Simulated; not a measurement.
# S₈: single points with varied inputs, part 2 of 2

Gaussian basis; the settings change from run to run.

## (7) LC-wPBE/def2-TZVPP

in.yaml reads:

```yaml
crystal:
  periodic: [false, false, false]
  atoms:
    - {symbol: S, position_ang: [-0.217055, -1.458035, 1.882968]}
    - {symbol: S, position_ang: [1.269436, -1.946067, 0.567551]}
    - {symbol: S, position_ang: [2.369061, -0.263104, 0.197963]}
    - {symbol: S, position_ang: [1.723831, 0.543377, -1.565956]}
    - {symbol: S, position_ang: [0.426138, 2.062229, -1.133220]}
    - {symbol: S, position_ang: [-1.478259, 1.342601, -1.316404]}
    - {symbol: S, position_ang: [-2.160264, 0.866470, 0.550760]}
    - {symbol: S, position_ang: [-1.932867, -1.147459, 0.816338]}
basis:
  gaussian: {orbitals: def2-TZVPP}
hamiltonian: {xc: {name: LC-wPBE}}
output: {forces: true}
```

On the command line:

```
dft run in.yaml --threads 2 --pin off --events-out ev --progress --plain --max-ram 32768MiB --backend cuda --devices 0, --max-vram 18GiB
```

What it wrote, cut to the lines that bear on the results:

```text
Functional definition: LC-wPBE
  name "LC-wPBE"
  cite "Vydrov & Scuseria, J. Chem. Phys. 125, 234109 (2006) doi:10.1063/1.2409292"
  cite "Heyd & Scuseria, J. Chem. Phys. 120, 7274 (2004) doi:10.1063/1.1668634"
  cite "Ernzerhof & Perdew, J. Chem. Phys. 109, 3313 (1998) doi:10.1063/1.476928"
  cite "Perdew, Burke & Ernzerhof, Phys. Rev. Lett. 77, 3865 (1996) doi:10.1103/PhysRevLett.77.3865"
  parent pbe
[...]
2272 factors; their error is unknown
544 factors; integrals over basis functions are off by at most 1.3e-5 eV
[...]
mean field -86661.67779313 eV, -3184.7579175025 hartree, gradient 4.6e-5 eV, S^2 0.000000; 0 other end points of the search recorded, 0 dependent functions left out
[...]
reference -86661.67779314 eV, -3184.7579175028 hartree; 64, 64 occupied and 272, 272 virtual orbitals, 2272 factors
Total energy: -86661.67779314 eV, -3184.7579175028 hartree
Atom 0 at    -0.217055    -1.458035     1.882968 Å, force     0.000176     0.107686    -0.344621 eV/Å
Atom 1 at     1.269436    -1.946067     0.567551 Å, force    -0.136593     0.333419     0.026482 eV/Å
Atom 2 at     2.369061    -0.263104     0.197963 Å, force    -0.335350    -0.046746    -0.125799 eV/Å
Atom 3 at     1.723831     0.543377    -1.565956 Å, force    -0.195262     0.010495     0.303696 eV/Å
Atom 4 at     0.426138     2.062229    -1.133220 Å, force    -0.083421    -0.348246     0.046107 eV/Å
Atom 5 at    -1.478259     1.342601    -1.316404 Å, force     0.219607    -0.093526     0.271206 eV/Å
Atom 6 at    -2.160264     0.866470     0.550760 Å, force     0.252365    -0.193062    -0.171782 eV/Å
Atom 7 at    -1.932867    -1.147459     0.816338 Å, force     0.278478     0.229979    -0.005287 eV/Å
Dipole moment:    -0.000007    -0.000020    -0.000025 e Å
```

Run time: 9 s. Hardware: 1 × H100 (card shared with other runs) with 2 threads of AMD EPYC 7R13, shared host; peak host memory 0.89 GiB.

Largest force 0.361 eV/Å, dipole 0.00 D.

## (8) HSE06/aug-cc-pVDZ

Options: unrestricted orbitals, finite nuclei, the search for lower states set to off.

Changes to in.yaml since step 7:

```diff
@@ -12,4 +12,6 @@
 basis:
-  gaussian: {orbitals: def2-TZVPP}
-hamiltonian: {xc: {name: LC-wPBE}}
+  gaussian: {orbitals: aug-cc-pVDZ, nuclear_model: gaussian}
+magnetization: {spin_polarized: true, initial_magnetization: 0}
+hamiltonian: {xc: {name: HSE06}}
+scf: {lower_state_search: off}
 output: {forces: true}
```

On the command line:

```
dft run in.yaml --threads 2 --pin off --events-out ev --progress --plain --max-ram 32768MiB --backend cpu
```

What it wrote, cut to the lines that bear on the results:

```text
Functional definition: HSE06
  name "HSE06"
  cite "Heyd, Scuseria & Ernzerhof, J. Chem. Phys. 118, 8207 (2003) doi:10.1063/1.1564060"
  cite "Krukau, Vydrov, Izmaylov & Scuseria, J. Chem. Phys. 125, 224106 (2006) doi:10.1063/1.2404663"
  cite "Heyd & Scuseria, J. Chem. Phys. 120, 7274 (2004) doi:10.1063/1.1668634"
  cite "Ernzerhof & Perdew, J. Chem. Phys. 109, 3313 (1998) doi:10.1063/1.476928"
  cite "Perdew, Burke & Ernzerhof, Phys. Rev. Lett. 77, 3865 (1996) doi:10.1103/PhysRevLett.77.3865"
  parent pbe
[...]
  # The whole range is PBE's own exchange, as in plane waves. The composition of these papers is wPBEh.
[...]
2240 factors; integrals over basis functions are off by at most 5.2e-4 eV
184 factors; integrals over basis functions are off by at most 6.3e-7 eV
[...]
Total energy: -86654.01835698 eV, -3184.4764384159 hartree
Atom 0 at    -0.217055    -1.458035     1.882968 Å, force     0.068029     0.032497     0.770153 eV/Å
Atom 1 at     1.269436    -1.946067     0.567551 Å, force     0.139683    -0.705177    -0.285998 eV/Å
Atom 2 at     2.369061    -0.263104     0.197963 Å, force     0.579237     0.268794     0.437166 eV/Å
Atom 3 at     1.723831     0.543377    -1.565956 Å, force     0.229463    -0.213391    -0.707327 eV/Å
Atom 4 at     0.426138     2.062229    -1.133220 Å, force     0.195248     0.728313     0.173949 eV/Å
Atom 5 at    -1.478259     1.342601    -1.316404 Å, force    -0.402961    -0.055637    -0.658109 eV/Å
Atom 6 at    -2.160264     0.866470     0.550760 Å, force    -0.315963     0.492009     0.506927 eV/Å
Atom 7 at    -1.932867    -1.147459     0.816338 Å, force    -0.492736    -0.547408    -0.236762 eV/Å
Dipole moment:    -0.000004    -0.000011    -0.000014 e Å
Checks for a lower state left out: stability, starts, cluster_reference, orbital_swaps, neighbouring_geometries, increment
```

Wall time 18 s (2 threads of AMD EPYC 7R13, shared host); peak memory 1.2 GiB.

Largest force 0.774 eV/Å, dipole 0.00 D, ⟨S²⟩ 0.000.

## (9) revPBE/aug-pcseg-2

Set apart from the defaults: multiplicity 3, a grid of angular degree 47, high accuracy, the search for lower states set to full.

Changes to in.yaml since step 8:

```diff
@@ -12,6 +12,6 @@
 basis:
-  gaussian: {orbitals: aug-cc-pVDZ, nuclear_model: gaussian}
-magnetization: {spin_polarized: true, initial_magnetization: 0}
-hamiltonian: {xc: {name: HSE06}}
-scf: {lower_state_search: off}
-output: {forces: true}
+  gaussian: {orbitals: aug-pcseg-2, final_grid: {core_spheres: 20, valence_spheres: 16, degree: 47}}
+magnetization: {spin_polarized: true, initial_magnetization: 2}
+hamiltonian: {xc: {name: revPBE}}
+accuracy: high
+scf: {lower_state_search: full}
```

On the command line:

```
dft run in.yaml --threads 2 --pin off --events-out ev --progress --plain --max-ram 32768MiB --backend cuda --devices 0, --max-vram 18GiB
```

What it wrote, cut to the lines that bear on the results:

```text
Functional definition: revPBE
  name "revPBE"
  cite "Zhang & Yang, Phys. Rev. Lett. 80, 890 (1998) doi:10.1103/PhysRevLett.80.890"
  cite "Perdew, Burke & Ernzerhof, Phys. Rev. Lett. 77, 3865 (1996) doi:10.1103/PhysRevLett.77.3865"
[...]
6391 factors; integrals over basis functions are off by at most 6.8e-9 eV
[...]
mean field -86670.94407551 eV, -3185.0984470990 hartree, gradient 1.9e-8 eV, S^2 2.004989; 16 other end points of the search recorded, 0 dependent functions left out
reference -86670.94408280 eV, -3185.0984473671 hartree; 65, 63 occupied and 335, 337 virtual orbitals, 6391 factors
Total energy: -86670.94408280 eV, -3185.0984473671 hartree
```

Run time: 5.2 min. Hardware: 1 × H100 (card shared with other runs) with 2 threads of AMD EPYC 7R13, shared host; peak host memory 1.7 GiB.

⟨S²⟩ 2.005.

## (10) CAM-B3LYP/def2-TZVPD

Set apart from the defaults: multiplicity 3, D3(BJ) with three-body dispersion.

Changes to in.yaml since step 9:

```diff
@@ -12,6 +12,5 @@
 basis:
-  gaussian: {orbitals: aug-pcseg-2, final_grid: {core_spheres: 20, valence_spheres: 16, degree: 47}}
+  gaussian: {orbitals: def2-TZVPD}
 magnetization: {spin_polarized: true, initial_magnetization: 2}
-hamiltonian: {xc: {name: revPBE}}
-accuracy: high
-scf: {lower_state_search: full}
+hamiltonian: {xc: {name: CAM-B3LYP}, dispersion: d3bjatm}
+output: {forces: true}
```

Same command.

What it wrote, cut to the lines that bear on the results:

```text
Functional definition: CAM-B3LYP
  name "CAM-B3LYP"
  cite "Yanai, Tew & Handy, Chem. Phys. Lett. 393, 51 (2004) doi:10.1016/j.cplett.2004.06.011"
  cite "Iikura, Tsuneda, Yanai & Hirao, J. Chem. Phys. 115, 3540 (2001) doi:10.1063/1.1383587"
  cite "Becke, Phys. Rev. A 38, 3098 (1988) doi:10.1103/PhysRevA.38.3098"
  cite "Lee, Yang & Parr, Phys. Rev. B 37, 785 (1988) doi:10.1103/PhysRevB.37.785"
  cite "Vosko, Wilk & Nusair, Can. J. Phys. 58, 1200 (1980) doi:10.1139/p80-159"
[...]
  # Exact exchange under (alpha + beta erf(omega r))/r, Becke's under what is left of 1/r.
[...]
2368 factors; their error is unknown
600 factors; integrals over basis functions are off by at most 1.9e-5 eV
[...]
mean field -86685.53691596 eV, -3185.6347240941 hartree, gradient 3.3e-6 eV, S^2 2.017028; 8 other end points of the search recorded, 0 dependent functions left out
[...]
reference -86685.53708154 eV, -3185.6347301794 hartree; 65, 63 occupied and 303, 305 virtual orbitals, 2368 factors
WARN: the results are in doubt because the forces break the atoms' symmetry
Total energy: -86686.15938459 eV, -3185.6575993945 hartree
Atom 0 at    -0.217055    -1.458035     1.882968 Å, force     0.178864    -0.001477    -0.013953 eV/Å
Atom 1 at     1.269436    -1.946067     0.567551 Å, force    -0.125108    -0.543386     0.172271 eV/Å
Atom 2 at     2.369061    -0.263104     0.197963 Å, force     1.578349    -1.069680     1.961722 eV/Å
Atom 3 at     1.723831     0.543377    -1.565956 Å, force     0.286290    -0.787351    -1.789130 eV/Å
Atom 4 at     0.426138     2.062229    -1.133220 Å, force    -1.320232     2.394594    -0.018769 eV/Å
Atom 5 at    -1.478259     1.342601    -1.316404 Å, force    -0.571662    -0.011511    -0.135008 eV/Å
Atom 6 at    -2.160264     0.866470     0.550760 Å, force     0.062133     0.140005    -0.094503 eV/Å
Atom 7 at    -1.932867    -1.147459     0.816338 Å, force    -0.088634    -0.121194    -0.082631 eV/Å
Dipole moment:     0.023050    -0.034348    -0.093197 e Å
In doubt: the forces break the atoms' symmetry
```

Wall time 61 s (1 × H100 (card shared with other runs) with 2 threads of AMD EPYC 7R13, shared host); peak host memory 1.3 GiB.

Largest force 2.736 eV/Å, dipole 0.49 D, ⟨S²⟩ 2.017. The log holds a warning on this run.

## (11) The runs in one table

```tsv
level	charge	multiplicity	geometry	functions	energy (eV)	time
CCSD/STO-3G	0	1	relaxed	72	-85598.498	3.6 s
B97M-V/aug-pcseg-2	0	1	shaken	400	-86664.271	9 s
PBE0-DH/cc-pVTZ-DK	0	1	relaxed	272	-86890.904	15 s
PBEsol/cc-pVTZ-DK	0	3	relaxed	272	-86748.829	69 s
r2SCAN50/def2-TZVP	1	2	relaxed	296	-86670.260	46 s
LC-wPBE/def2-TZVPP	0	1	relaxed	336	-86661.678	9 s
HSE06/aug-cc-pVDZ	0	1	relaxed	216	-86654.018	18 s
revPBE/aug-pcseg-2	0	3	relaxed	400	-86670.944	5.2 min
CAM-B3LYP/def2-TZVPD	0	3	relaxed	368	-86686.159	61 s
```

## (12) Summary of results

This closing draws on all 2 parts.

| quantity | value |
| --- | --- |
| runs | 9 |
| quickest | CCSD/STO-3G, 3.6 s |
| slowest | revPBE/aug-pcseg-2, 5.2 min |
| spread of total energies, same state and geometry | 1292.4 eV |
| dipole, same state and geometry | 0.00 to 0.00 D |

What this shows: Run time spans a factor of 87, from CCSD/STO-3G to revPBE/aug-pcseg-2. The jobs differ in tasks and options as well as level. The totals spread over 1292 eV; they can't be compared across methods or bases. Some of these runs are scalar-relativistic and others not, which shifts the totals of all-electron atoms past neon by eV; core potentials, where a basis has them, take the core out of the total altogether. At the PBE0-D4/def2-TZVP geometry and in the same state, runs without warnings or point charges leave forces up to 0.77 eV/Å (HSE06/aug-cc-pVDZ), against 6.9 eV/Å where the atoms were moved.
